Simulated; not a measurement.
**WS2: symmetry broken, then relaxed**

This session takes WS2 and sets out to relax the cell and break the symmetry and see whether a relaxation comes back.

The COD entry's cell or inner coordinates are ideal or old and differ from later refinements, so a difference from it is no clean test against experiment.

Method: DFT LDA, scalar-relativistic, plane waves, PAW.

**The experiment to reproduce.**

From “Random anion distribution in MSxSe2−x (M = Mo, W) crystals and nanosheets”, 2018, pmc:9078701, for a bulk crystal of WS2: lattice constant a 3.1532 ± 0.0004 Å; lattice constant c 12.323 ± 0.005 Å.

The runs below are set against these values where they give the same quantity.

## 1. The starting structure

The structure is hexagonal, space group P6_3/mmc (No. 194). The conventional cell has a = 3.180 Å, b = 3.180 Å, c = 12.500 Å, α = 90.00°, β = 90.00°, γ = 120.00°. Around W (site symmetry -6m2) lie 6 S at 2.45 Å. Around S (site symmetry 3m) lie 3 W at 2.45 Å.

As a file:

```cif
data_structure
_symmetry_space_group_name_H-M 'P6_3/mmc'
_symmetry_Int_Tables_number 194
_cell_length_a 3.1800
_cell_length_b 3.1800
_cell_length_c 12.5000
_cell_angle_alpha 90.000
_cell_angle_beta 90.000
_cell_angle_gamma 120.000
_cell_volume 109.47
loop_
_atom_site_label
_atom_site_type_symbol
_atom_site_symmetry_multiplicity
_atom_site_Wyckoff_symbol
_atom_site_fract_x
_atom_site_fract_y
_atom_site_fract_z
_atom_site_occupancy
W1 W 2 c 0.33333 0.66667 0.25000 1
S1 S 4 f 0.33333 0.66667 0.62000 1
```

Source of the structure: the Crystallography Open Database.

## 2. Quick check of gap, pressure and forces

input.yaml

```yaml
crystal:
  lattice:
    - [3.1799996605, 0.0, 0.0]
    - [-1.5899998303, 2.75396049, 0.0]
    - [0.0, 0.0, 12.5]
  atoms:
    - { symbol: W, position: [0.3333333333, 0.6666666667, 0.25] }
    - { symbol: W, position: [0.6666666667, 0.3333333333, 0.75] }
    - { symbol: S, position: [0.3333333333, 0.6666666667, 0.62] }
    - { symbol: S, position: [0.6666666667, 0.3333333333, 0.12] }
    - { symbol: S, position: [0.3333333333, 0.6666666667, 0.88] }
    - { symbol: S, position: [0.6666666667, 0.3333333333, 0.38] }
basis:
  ecutwfc: 420
kpoints:
  mp_grid: { grid: [6, 6, 2] }
hamiltonian:
  xc: lda
scf:
  occupations: { method: gaussian, width: 0.1 }
output:
  forces: true
  stress: true
  eigenvalues: true
```

Started as:

```
$ dft run input.yaml --threads 1 --pin off --max-ram 2560MiB --backend cpu --events-out ev --progress --plain --runs-dir out
```

Standard output (excerpt; [...] marks lines left out):

```text
Warning: RAYON_NUM_THREADS=1 ignored (pool sized by the plan → 1); use --threads N
[...]
Pseudopotentials: kind: paw
Pseudopotential: W, paw, valence charge 14, recommended cutoff 420 eV (normal), W.paw
Pseudopotential: S, paw, valence charge 6, recommended cutoff 420 eV (normal), S.paw
Functional definition: SPW92
[...]
Crystal: 6 atoms, lattice volume = 109.470 Å³
Basis set: ecut = 420 eV, 2129 PW (Γ)
Bands: 32, of which v1, the nominal top of the filled ones, is band 26 counted from 1 (25 counted from 0)
Symmetry: 24 space group operations
Space group: P63/mmc (ITA 194), of the structure as read, at distance tolerance 4.8e-5 Å
k-points: 14 of 72
[...]
SCF converged after 7 iterations
Free energy (F): -23743.059396 eV
[...]
E sigma→0 (E₀):  -23743.059396 eV
Fermi energy:    11.287212 eV
[...]
--- Forces (eV/Å), atoms counted from 1 ---
  atom   1  W      0.00000000    -0.00000000    -0.00000000
  atom   2  W      0.00000000     0.00000000     0.00000000
  atom   3  S     -0.00000000    -0.00000000     1.47805045
  atom   4  S     -0.00000000     0.00000000     1.47805045
  atom   5  S      0.00000000    -0.00000000    -1.47805045
  atom   6  S     -0.00000000     0.00000000    -1.47805045
[...]
--- Stress (GPa, compression-positive) ---
       -9.766307       0.000000       0.000000
        0.000000      -9.766307      -0.000000
        0.000000      -0.000000     -14.837370
  P = ⅓ Tr σ = -11.4567 GPa (-114.567 kbar)
--- Band table (eV; the first three rows and the last of 14) ---
[...]
```

Wall time 3.4 s (1 thread of Intel Xeon Platinum 8259CL at 2.50GHz (Skylake/Cascade Lake), shared host); peak memory 0.41 GiB.

Read-out: pressure -11.5 GPa, largest force 1.48 eV/Å, gap on this mesh 0.92 eV. With stress or forces this large, a rough relaxation on a coarse mesh goes ahead of the careful one.

## 3. Rough relaxation on the coarse mesh

Edit input.yaml of step 2 so:

```diff
@@ -24 +24,6 @@
   eigenvalues: true
+relax:
+  adjacent_minimum: "off"
+  f_tol: 0.05
+  max_steps: 80
+  cell: { stress_tol: 0.5 }
```

Started as:

```
$ dft run input.yaml --threads 1 --pin off --max-ram 2560MiB --backend cpu --events-out ev --progress --plain --runs-dir out
```

Standard output:

```text
Warning: RAYON_NUM_THREADS=1 ignored (pool sized by the plan → 1); use --threads N
Engine: dft, x86_64-unknown-linux-gnu
[... 4 set-up lines as earlier in the session ...]
  exchange = slater_x
  correlation = pw_c
Crystal: 6 atoms, lattice volume = 109.470 Å³
Basis set: ecut = 420 eV, 2129 PW (Γ)
Bands: 32, of which v1, the nominal top of the filled ones, is band 26 counted from 1 (25 counted from 0)
[... 2 set-up lines as earlier in the session ...]
k-points: 14 of 72
Non-local potential: W, projectors of the file, l = 0: 3, l = 1: 2, l = 2: 2, l = 3: 1
Non-local potential: S, projectors of the file, l = 0: 2, l = 1: 2, l = 2: 2
PAW form: soft (Blöchl's): semilocal exchange-correlation on the pseudo side does not see the compensation charge
PAW frozen core: W, regenerated for the run's functional, and the local potential with it (the file was generated under x = pbe(κ = 0.804, μ = 0.2195149727645171), c = pbe(β = 0.06672455060314922))
PAW frozen core: S, regenerated for the run's functional, and the local potential with it (the file was generated under x = pbe(κ = 0.804, μ = 0.2195149727645171), c = pbe(β = 0.06672455060314922))
PAW one-centre angular grid: W, 590 points (default); XC on 64 Gauss nodes
PAW one-centre angular grid: S, 110 points (default); XC on 64 Gauss nodes
Initial density: superposition of atomic densities (neutral atoms: chi_scale 0, normalization atom), corrected by the library's trained network
Initial wavefunctions: pseudopotential atomic-orbital guess
Functional: x = slater, c = lda
SCF iter   1: F=—  HF=-23743.086056 eV  |F-HF|=—  |Δ(HF+E_count)|=         —  Δρ=1.00e-2  dr2=1.91e-1  ethr=1.77e-3  ⟨swp⟩=5.6  Hψ=1934  notcnv=0
preconditioner: auto → Resta (q_TF=auto, 2.410 Å⁻¹)  ε∞=8.1  [insulator: Δε(μ)=0.920 eV  Ē_g=8.014 eV  σ=0.100 eV  W_gap=1.00  n_scr=26 (ndim 8)  ℏωp=21.3 eV  f_vac=0.015  D(μ)=0.00/eV (n_scr^D=0)  ε∞_Penn≈8.1]
SCF iter   2: F=—  HF=-23743.060195 eV  |F-HF|=—  |Δ(HF+E_count)|=   2.59e-2  Δρ=4.04e-3  dr2=1.04e-2  ethr=3.68e-4  ⟨swp⟩=2.1  Hψ=664  notcnv=0  defer=19
SCF iter   3: F=—  HF=-23743.059383 eV  |F-HF|=—  |Δ(HF+E_count)|=   8.12e-4  Δρ=2.31e-3  dr2=2.67e-3  ethr=2.00e-5  ⟨swp⟩=2.1  Hψ=554  notcnv=0  defer=19
SCF iter   4: F=—  HF=-23743.059411 eV  |F-HF|=—  |Δ(HF+E_count)|=   2.83e-5  Δρ=4.31e-4  dr2=1.94e-4  ethr=5.14e-6  ⟨swp⟩=1.1  Hψ=430  notcnv=0  defer=19
SCF iter   5: F=—  HF=-23743.059402 eV  |F-HF|=—  |Δ(HF+E_count)|=   9.56e-6  Δρ=6.31e-5  dr2=1.08e-5  ethr=3.73e-7  ⟨swp⟩=2.8  Hψ=696  notcnv=0  defer=19
SCF iter   6: F=—  HF=-23743.059396 eV  |F-HF|=—  |Δ(HF+E_count)|=   5.61e-6  Δρ=1.50e-5  dr2=3.50e-7  ethr=2.08e-8  ⟨swp⟩=2.0  Hψ=591  notcnv=0  defer=19
SCF iter   7: F=-23743.059396 eV  HF=-23743.059396 eV  |F-HF|=1.03e-9  |Δ(HF+E_count)|=   4.15e-8  Δρ=2.62e-6  dr2=8.54e-9  ethr=1.92e-10  ⟨swp⟩=9.4  Hψ=1944  notcnv=0
SCF 1 converged in 7 iterations: F = -23743.059396 eV  dr2 = 8.54e-9
relax step   1: F+E_penalty+E_count = -23743.05939598 eV  Δ(F+E_penalty+E_count) = +0.000e0 eV  max|allowed force component| = 1.478e0 eV/Å  Δτ_max = 0.0000 Å  P = -11.457 GPa  Ω = 109.470 Å³  (7 SCF iters, dr2 threshold 1.00e-7 eV, accepted)
Crystal: 6 atoms, lattice volume = 100.690 Å³
Basis set: ecut = 420 eV, 1973 PW (Γ)
Initial density: handed on by an earlier stage of this run
Initial wavefunctions: those handed on with the density
iter 1 solved again at ethr=6.50e-4 eV; its pass at ethr=3.10e-3 eV (dr2=3.38e-1 eV) is discarded
SCF iter   1: F=—  HF=-23743.354782 eV  |F-HF|=—  |Δ(HF+E_count)|=         —  Δρ=1.00e-2  dr2=3.45e-1  ethr=6.50e-4  ⟨swp⟩=1.0  Hψ=2343  notcnv=0
preconditioner: auto → Resta (q_TF=auto, 2.444 Å⁻¹)  ε∞=7.5  [insulator: Δε(μ)=0.923 eV  Ē_g=8.725 eV  σ=0.100 eV  W_gap=1.00  n_scr=26 (ndim 8)  ℏωp=22.2 eV  f_vac=0.007  D(μ)=0.00/eV (n_scr^D=0)  ε∞_Penn≈7.5]
SCF iter   2: F=—  HF=-23743.296099 eV  |F-HF|=—  |Δ(HF+E_count)|=   5.87e-2  Δρ=4.08e-3  dr2=2.79e-2  ethr=6.50e-4  ⟨swp⟩=2.2  Hψ=659  notcnv=0
SCF iter   3: F=—  HF=-23743.287268 eV  |F-HF|=—  |Δ(HF+E_count)|=   8.83e-3  Δρ=1.72e-3  dr2=7.33e-3  ethr=5.36e-5  ⟨swp⟩=2.1  Hψ=639  notcnv=0
SCF iter   4: F=—  HF=-23743.285373 eV  |F-HF|=—  |Δ(HF+E_count)|=   1.89e-3  Δρ=4.56e-4  dr2=2.05e-4  ethr=1.41e-5  ⟨swp⟩=2.0  Hψ=644  notcnv=0
SCF iter   5: F=—  HF=-23743.285365 eV  |F-HF|=—  |Δ(HF+E_count)|=   8.50e-6  Δρ=7.35e-5  dr2=9.34e-6  ethr=3.94e-7  ⟨swp⟩=2.0  Hψ=670  notcnv=0
SCF iter   6: F=-23743.285366 eV  HF=-23743.285366 eV  |F-HF|=1.12e-7  |Δ(HF+E_count)|=   1.30e-6  Δρ=1.89e-5  dr2=4.52e-7  ethr=1.15e-9  ⟨swp⟩=5.9  Hψ=2318  notcnv=0
SCF 2 converged in 6 iterations: F = -23743.285366 eV  dr2 = 4.52e-7
relax step   2: F+E_penalty+E_count = -23743.28536628 eV  Δ(F+E_penalty+E_count) = -2.260e-1 eV  max|allowed force component| = 8.342e-1 eV/Å  Δτ_max = 0.0470 Å  P = +7.429 GPa  Ω = 100.690 Å³  energy of the carried Pulay correction = +1.303e-3 eV  (6 SCF iters, dr2 threshold 6.00e-7 eV, accepted)
Crystal: 6 atoms, lattice volume = 103.720 Å³
Basis set: ecut = 420 eV, 2009 PW (Γ)
iter 1 solved again at ethr=1.47e-4 eV; its pass at ethr=3.10e-3 eV (dr2=7.64e-2 eV) is discarded
SCF iter   1: F=—  HF=-23743.387790 eV  |F-HF|=—  |Δ(HF+E_count)|=         —  Δρ=4.64e-3  dr2=8.11e-2  ethr=1.47e-4  ⟨swp⟩=1.1  Hψ=2289  notcnv=0
preconditioner: auto → Resta (q_TF=auto, 2.432 Å⁻¹)  ε∞=7.6  [insulator: Δε(μ)=0.824 eV  Ē_g=8.538 eV  σ=0.100 eV  W_gap=1.00  n_scr=26 (ndim 8)  ℏωp=21.9 eV  f_vac=0.007  D(μ)=0.00/eV (n_scr^D=0)  ε∞_Penn≈7.6]
SCF iter   2: F=—  HF=-23743.374974 eV  |F-HF|=—  |Δ(HF+E_count)|=   1.28e-2  Δρ=1.81e-3  dr2=5.25e-3  ethr=1.47e-4  ⟨swp⟩=2.0  Hψ=571  notcnv=0
SCF iter   3: F=—  HF=-23743.373433 eV  |F-HF|=—  |Δ(HF+E_count)|=   1.54e-3  Δρ=8.12e-4  dr2=1.61e-3  ethr=1.01e-5  ⟨swp⟩=2.1  Hψ=640  notcnv=0
SCF iter   4: F=—  HF=-23743.373024 eV  |F-HF|=—  |Δ(HF+E_count)|=   4.08e-4  Δρ=1.90e-4  dr2=3.23e-5  ethr=3.09e-6  ⟨swp⟩=2.0  Hψ=635  notcnv=0
SCF iter   5: F=—  HF=-23743.373024 eV  |F-HF|=—  |Δ(HF+E_count)|=   5.98e-7  Δρ=2.84e-5  dr2=9.32e-7  ethr=6.22e-8  ⟨swp⟩=2.0  Hψ=679  notcnv=0
SCF iter   6: F=-23743.373024 eV  HF=-23743.373024 eV  |F-HF|=6.73e-9  |Δ(HF+E_count)|=   1.75e-7  Δρ=5.69e-6  dr2=4.48e-8  ethr=1.15e-9  ⟨swp⟩=7.1  Hψ=1914  notcnv=0
the search or the solves at the SCF's close seem to have found levels that the self-consistency loop had missed (the run counts 1). By its estimate they hold under 1e-12 electrons; where the run keeps them, the occupations were computed again with them
SCF 3 converged in 6 iterations: F = -23743.373024 eV  dr2 = 4.48e-8
relax step   3: F+E_penalty+E_count = -23743.37302405 eV  Δ(F+E_penalty+E_count) = -8.766e-2 eV  max|allowed force component| = 6.022e-3 eV/Å  Δτ_max = 0.0261 Å  P = -1.027 GPa  Ω = 103.720 Å³  energy of the carried Pulay correction = +8.410e-4 eV  (6 SCF iters, dr2 threshold 6.00e-7 eV, accepted)
Crystal: 6 atoms, lattice volume = 102.138 Å³
Basis set: ecut = 420 eV, 1997 PW (Γ)
iter 1 solved again at ethr=1.31e-5 eV; its pass at ethr=3.10e-3 eV (dr2=6.82e-3 eV) is discarded
SCF iter   1: F=—  HF=-23743.376856 eV  |F-HF|=—  |Δ(HF+E_count)|=         —  Δρ=1.46e-3  dr2=7.63e-3  ethr=1.31e-5  ⟨swp⟩=1.7  Hψ=2274  notcnv=0
preconditioner: auto → Resta (q_TF=auto, 2.438 Å⁻¹)  ε∞=7.7  [insulator: Δε(μ)=0.816 eV  Ē_g=8.540 eV  σ=0.100 eV  W_gap=1.00  n_scr=26 (ndim 8)  ℏωp=22.0 eV  f_vac=0.005  D(μ)=0.00/eV (n_scr^D=0)  ε∞_Penn≈7.7]
SCF iter   2: F=—  HF=-23743.375604 eV  |F-HF|=—  |Δ(HF+E_count)|=   1.25e-3  Δρ=8.43e-4  dr2=1.17e-3  ethr=1.31e-5  ⟨swp⟩=2.0  Hψ=574  notcnv=0
SCF iter   3: F=—  HF=-23743.375276 eV  |F-HF|=—  |Δ(HF+E_count)|=   3.28e-4  Δρ=2.96e-4  dr2=3.41e-4  ethr=2.24e-6  ⟨swp⟩=2.1  Hψ=621  notcnv=0
SCF iter   4: F=—  HF=-23743.375217 eV  |F-HF|=—  |Δ(HF+E_count)|=   5.95e-5  Δρ=1.03e-4  dr2=1.53e-5  ethr=6.56e-7  ⟨swp⟩=2.0  Hψ=605  notcnv=0
SCF iter   5: F=—  HF=-23743.375214 eV  |F-HF|=—  |Δ(HF+E_count)|=   3.18e-6  Δρ=2.55e-5  dr2=6.00e-7  ethr=2.95e-8  ⟨swp⟩=2.0  Hψ=692  notcnv=0
SCF iter   6: F=-23743.375214 eV  HF=-23743.375214 eV  |F-HF|=6.33e-9  |Δ(HF+E_count)|=   1.12e-7  Δρ=4.62e-6  dr2=3.44e-8  ethr=1.15e-9  ⟨swp⟩=6.1  Hψ=1829  notcnv=0
SCF 4 converged in 6 iterations: F = -23743.375214 eV  dr2 = 3.44e-8
relax step   4: F+E_penalty+E_count = -23743.37521388 eV  Δ(F+E_penalty+E_count) = -2.190e-3 eV  max|allowed force component| = 1.384e-1 eV/Å  Δτ_max = 0.0158 Å  P = -0.112 GPa  Ω = 102.138 Å³  energy of the carried Pulay correction = +1.080e-3 eV  (6 SCF iters, dr2 threshold 6.00e-7 eV, accepted)
Crystal: 6 atoms, lattice volume = 103.006 Å³
iter 1 solved again at ethr=2.80e-6 eV; its pass at ethr=3.10e-3 eV (dr2=1.46e-3 eV) is discarded
SCF iter   1: F=—  HF=-23743.378860 eV  |F-HF|=—  |Δ(HF+E_count)|=         —  Δρ=9.93e-4  dr2=1.33e-3  ethr=2.80e-6  ⟨swp⟩=2.3  Hψ=2269  notcnv=0
preconditioner: auto → Resta (q_TF=auto, 2.435 Å⁻¹)  ε∞=7.6  [insulator: Δε(μ)=0.851 eV  Ē_g=8.542 eV  σ=0.100 eV  W_gap=1.00  n_scr=26 (ndim 8)  ℏωp=22.0 eV  f_vac=0.008  D(μ)=0.00/eV (n_scr^D=0)  ε∞_Penn≈7.6]
SCF iter   2: F=—  HF=-23743.378587 eV  |F-HF|=—  |Δ(HF+E_count)|=   2.74e-4  Δρ=5.61e-4  dr2=3.91e-4  ethr=2.56e-6  ⟨swp⟩=1.6  Hψ=544  notcnv=0
SCF iter   3: F=—  HF=-23743.378463 eV  |F-HF|=—  |Δ(HF+E_count)|=   1.24e-4  Δρ=1.06e-4  dr2=3.99e-5  ethr=7.52e-7  ⟨swp⟩=2.0  Hψ=636  notcnv=0
SCF iter   4: F=—  HF=-23743.378457 eV  |F-HF|=—  |Δ(HF+E_count)|=   6.15e-6  Δρ=5.26e-5  dr2=4.41e-6  ethr=7.68e-8  ⟨swp⟩=2.0  Hψ=597  notcnv=0
SCF iter   5: F=-23743.378456 eV  HF=-23743.378457 eV  |F-HF|=3.56e-8  |Δ(HF+E_count)|=   6.09e-7  Δρ=1.51e-5  dr2=2.61e-7  ethr=1.15e-9  ⟨swp⟩=3.8  Hψ=1978  notcnv=0
SCF 5 converged in 5 iterations: F = -23743.378456 eV  dr2 = 2.61e-7
relax step   5: F+E_penalty+E_count = -23743.37845647 eV  Δ(F+E_penalty+E_count) = -3.243e-3 eV  max|allowed force component| = 4.189e-3 eV/Å  Δτ_max = 0.0144 Å  P = -0.055 GPa  Ω = 103.006 Å³  energy of the carried Pulay correction = +9.487e-4 eV  (5 SCF iters, dr2 threshold 6.00e-7 eV, accepted)
Initial wavefunctions: pseudopotential atomic-orbital guess (no wavefunctions were taken with the density)
iter 1 solved again at ethr=2.59e-7 eV; its pass at ethr=3.10e-3 eV (dr2=1.35e-4 eV) is discarded
SCF iter   1: F=—  HF=-23743.377565 eV  |F-HF|=—  |Δ(HF+E_count)|=         —  Δρ=7.17e-5  dr2=8.96e-7  ethr=2.59e-7  ⟨swp⟩=3.4  Hψ=3235  notcnv=0
preconditioner: auto → Resta (q_TF=auto, 2.435 Å⁻¹)  ε∞=7.6  [insulator: Δε(μ)=0.846 eV  Ē_g=8.542 eV  σ=0.100 eV  W_gap=1.00  n_scr=26 (ndim 8)  ℏωp=22.0 eV  f_vac=0.007  D(μ)=0.00/eV (n_scr^D=0)  ε∞_Penn≈7.6]
SCF iter   2: F=—  HF=-23743.377569 eV  |F-HF|=—  |Δ(HF+E_count)|=   3.74e-6  Δρ=3.77e-5  dr2=2.50e-7  ethr=1.72e-9  ⟨swp⟩=2.0  Hψ=680  notcnv=0
SCF iter   3: F=—  HF=-23743.377569 eV  |F-HF|=—  |Δ(HF+E_count)|=   7.58e-8  Δρ=4.07e-6  dr2=4.16e-8  ethr=4.80e-10  ⟨swp⟩=2.6  Hψ=717  notcnv=0
SCF iter   4: F=-23743.377569 eV  HF=-23743.377569 eV  |F-HF|=2.07e-10  |Δ(HF+E_count)|=   2.91e-9  Δρ=1.84e-6  dr2=4.63e-9  ethr=1.15e-11  ⟨swp⟩=4.5  Hψ=1876  notcnv=0
SCF 6 converged in 4 iterations: F = -23743.377569 eV  dr2 = 4.63e-9
relax step   6: F+E_penalty+E_count = -23743.37756889 eV  Δ(F+E_penalty+E_count) = +8.876e-4 eV  max|allowed force component| = 4.120e-3 eV/Å  Δτ_max = 0.0000 Å  P = -0.057 GPa  Ω = 103.006 Å³  stress off target by 9.24e-2 GPa  SCF on the basis re-selected at this cell (its energy is not comparable with the rows above)  (4 SCF iters)
basis re-selected at this cell: Δ(F+E_penalty+E_count) = +8.876e-4 eV, ΔP = -0.003 GPa vs the last step (what re-selecting the basis moved, of the pressure what is left beyond the Pulay correction that the steps carried, after the strain that the cell walked since its last selection, with what the two solves' SCF thresholds leave and, on support functions, any second-order correction that the steps lacked; it is no measure of the basis error at this ecutwfc). This SCF's stress stands 9.24e-2 GPa from its target on what of the cell is left free (relax.cell.stress_tol is 5.00e-1 GPa) and its largest allowed force component is 4.12e-3 eV/Å (relax.f_tol is 5.00e-2 eV/Å): within both
SCF converged after 4 iterations
Free energy (F): -23743.377569 eV
Harris-Foulkes:  -23743.377569 eV  (|F-HF|=2.07e-10)
Internal energy: -23743.377569 eV  (E = F + TS)
E sigma→0 (E₀):  -23743.377569 eV
Fermi energy:    12.457665 eV
--- Per-component energies (eV) ---
  E_band       = -359.026112
  E_kinetic    = 1340.339787
  E_local      = -3429.812217  (includes V_loc(G=0)·N_el)
  E_nonlocal   = 130.612531
  E_hartree    = 1358.842941
  E_xc         = -919.652963
  E_vxc        = -834.651502  (∫ρ·V_xc dr)
  E_paw        = -18894.946242  (= ΣΔE_a)
  E_vpaw       = -283.202406  (= ΣTr[D̂ρ^β])
  E_aug_tail   = -0.000130  (compensation charges beyond the density's cutoff)
  E_ewald      = -3329.940370
  E_core_change = 1.179096  (= ΣΔE_core)
  E_smearing   = -0.000000  (= −TS)
  E_closure    = 0.000000  (closes the sum)
  Σ components = -23743.377569   (vs F -23743.377569, Δ=0.00e0)
--- Forces (eV/Å), atoms counted from 1 ---
  atom   1  W      0.00000000    -0.00000000     0.00000000
  atom   2  W     -0.00000000     0.00000000    -0.00000000
  atom   3  S     -0.00000000    -0.00000000     0.00412019
  atom   4  S      0.00000000     0.00000000     0.00412019
  atom   5  S      0.00000000    -0.00000000    -0.00412019
  atom   6  S     -0.00000000     0.00000000    -0.00412019
  max |Σ_I F_I| component: 1.16e-17 eV/Å
--- Stress (GPa, compression-positive) ---
       -0.039874       0.000000      -0.000000
        0.000000      -0.039874       0.000000
       -0.000000       0.000000      -0.092396
  P = ⅓ Tr σ = -0.0574 GPa (-0.574 kbar)
--- Band table (eV; the first three rows and the last of 14) ---
  k-point 0: bands = ["-62.4692", "-62.4692", "-26.7985", "-26.7984", "-26.5753", "-26.5753", "-26.5753", "-26.5753", "-3.7517", "-3.4845", "-2.1530", "-1.6368", "4.1611", "5.3445", "7.9899", "8.4602", "8.4602", "8.4751", "8.4751", "9.7426", "9.7426", "9.8026", "9.8026", "10.5954", "10.6423", "12.0449", "14.3582", "14.3582", "14.3680", "14.3680", "14.4359", "14.4359"]
  k-point 1: bands = ["-62.4692", "-62.4692", "-26.7984", "-26.7984", "-26.5753", "-26.5753", "-26.5753", "-26.5753", "-3.6346", "-3.6346", "-1.8840", "-1.8840", "4.6681", "4.6681", "8.4676", "8.4676", "8.4676", "8.4676", "9.0180", "9.0180", "9.7725", "9.7725", "9.7725", "9.7725", "11.7107", "11.7107", "14.3500", "14.3500", "14.3500", "14.3500", "14.5573", "14.5573"]
  k-point 2: bands = ["-62.4637", "-62.4637", "-26.7793", "-26.7792", "-26.6797", "-26.6797", "-26.5995", "-26.5995", "-3.2725", "-3.0065", "-1.9478", "-1.4931", "4.7078", "5.8703", "7.3898", "7.4168", "7.4879", "8.4607", "8.9098", "8.9521", "9.0933", "9.1697", "9.6798", "10.6374", "10.6459", "11.1461", "13.5720", "14.0472", "14.1783", "14.3029", "14.3248", "14.5058"]
  k-point 13: bands = ["-62.4444", "-62.4444", "-26.8799", "-26.8799", "-26.8394", "-26.8394", "-26.7118", "-26.7118", "-0.9224", "-0.9224", "-0.8907", "-0.8907", "5.3147", "5.3147", "5.7748", "5.7748", "6.7049", "6.7049", "7.1837", "7.1837", "8.2251", "8.2251", "8.8825", "8.8825", "11.3022", "11.3022", "13.3204", "13.3204", "14.4897", "14.4897", "15.4862", "15.4862"]
--- Relaxed structure (5 steps of the walk, 5 accepted, 1 SCFs on fresh bases) ---
  F+E_penalty+E_count = -23743.37756889 eV   max|allowed force component| = 4.120e-3 eV/Å   (the final SCF, on the basis selected at the relaxed cell)
  cell:  # Å, volume = 103.0056 Å³
    - [3.1268625373475216, 2.8385133694263105e-11, 5.6332017442917494e-33]
    - [-1.5634312686983431, 2.7079423914706293, -4.442766143928237e-33]
    - [2.616910752378075e-32, -7.381030327220212e-33, 12.165010227290637]
  atoms:
    - { symbol: W, position: [0.3333333333333333, 0.6666666666666666, 0.25] }
    - { symbol: W, position: [0.6666666666666666, 0.3333333333333333, 0.75] }
    - { symbol: S, position: [0.3333333333333333, 0.6666666666666666, 0.6215636343759354] }
    - { symbol: S, position: [0.6666666666666666, 0.3333333333333333, 0.12156363437593547] }
    - { symbol: S, position: [0.3333333333333333, 0.6666666666666666, 0.8784363656240645] }
    - { symbol: S, position: [0.6666666666666666, 0.3333333333333333, 0.3784363656240646] }
```

It took 21 s on 1 thread of Intel Xeon Platinum 8259CL at 2.50GHz (Skylake/Cascade Lake), shared host; peak memory 0.42 GiB.

Relaxation path:

```
step  E - E(step 1) (eV/cell)  largest force component (eV/Å)  pressure (GPa)  volume (Å³)
   1                   0.0000                          1.4781          -11.46       109.47
   2                  -0.2260                          0.8342            7.43       100.69
   3                  -0.3136                          0.0060           -1.03       103.72
   4                  -0.3158                          0.1384           -0.11       102.14
   5                  -0.3191                          0.0042           -0.05       103.01
   6                  -0.3182                          0.0041           -0.06       103.01
```

Step 1 is the start. Step 6 repeats the geometry before it on a plane-wave basis chosen anew for that cell, so its energy need not be comparable with the rows above.

|  | before | after | change |
| --- | --- | --- | --- |
| a (Å) | 3.180 | 3.127 | -1.7 % |
| b (Å) | 3.180 | 3.127 | -1.7 % |
| c (Å) | 12.500 | 12.165 | -2.7 % |
| volume (Å³/atom) | 18.24 | 17.17 | -5.9 % |
| shortest distance (Å) | 2.452 | 2.388 | -2.6 % |
| space group (0.01 Å) | P6_3/mmc | P6_3/mmc | same |

Forces and stress were held to the start's 24 operations: a distortion of lower symmetry was not tested.

(Continued in part 2 of 3.)
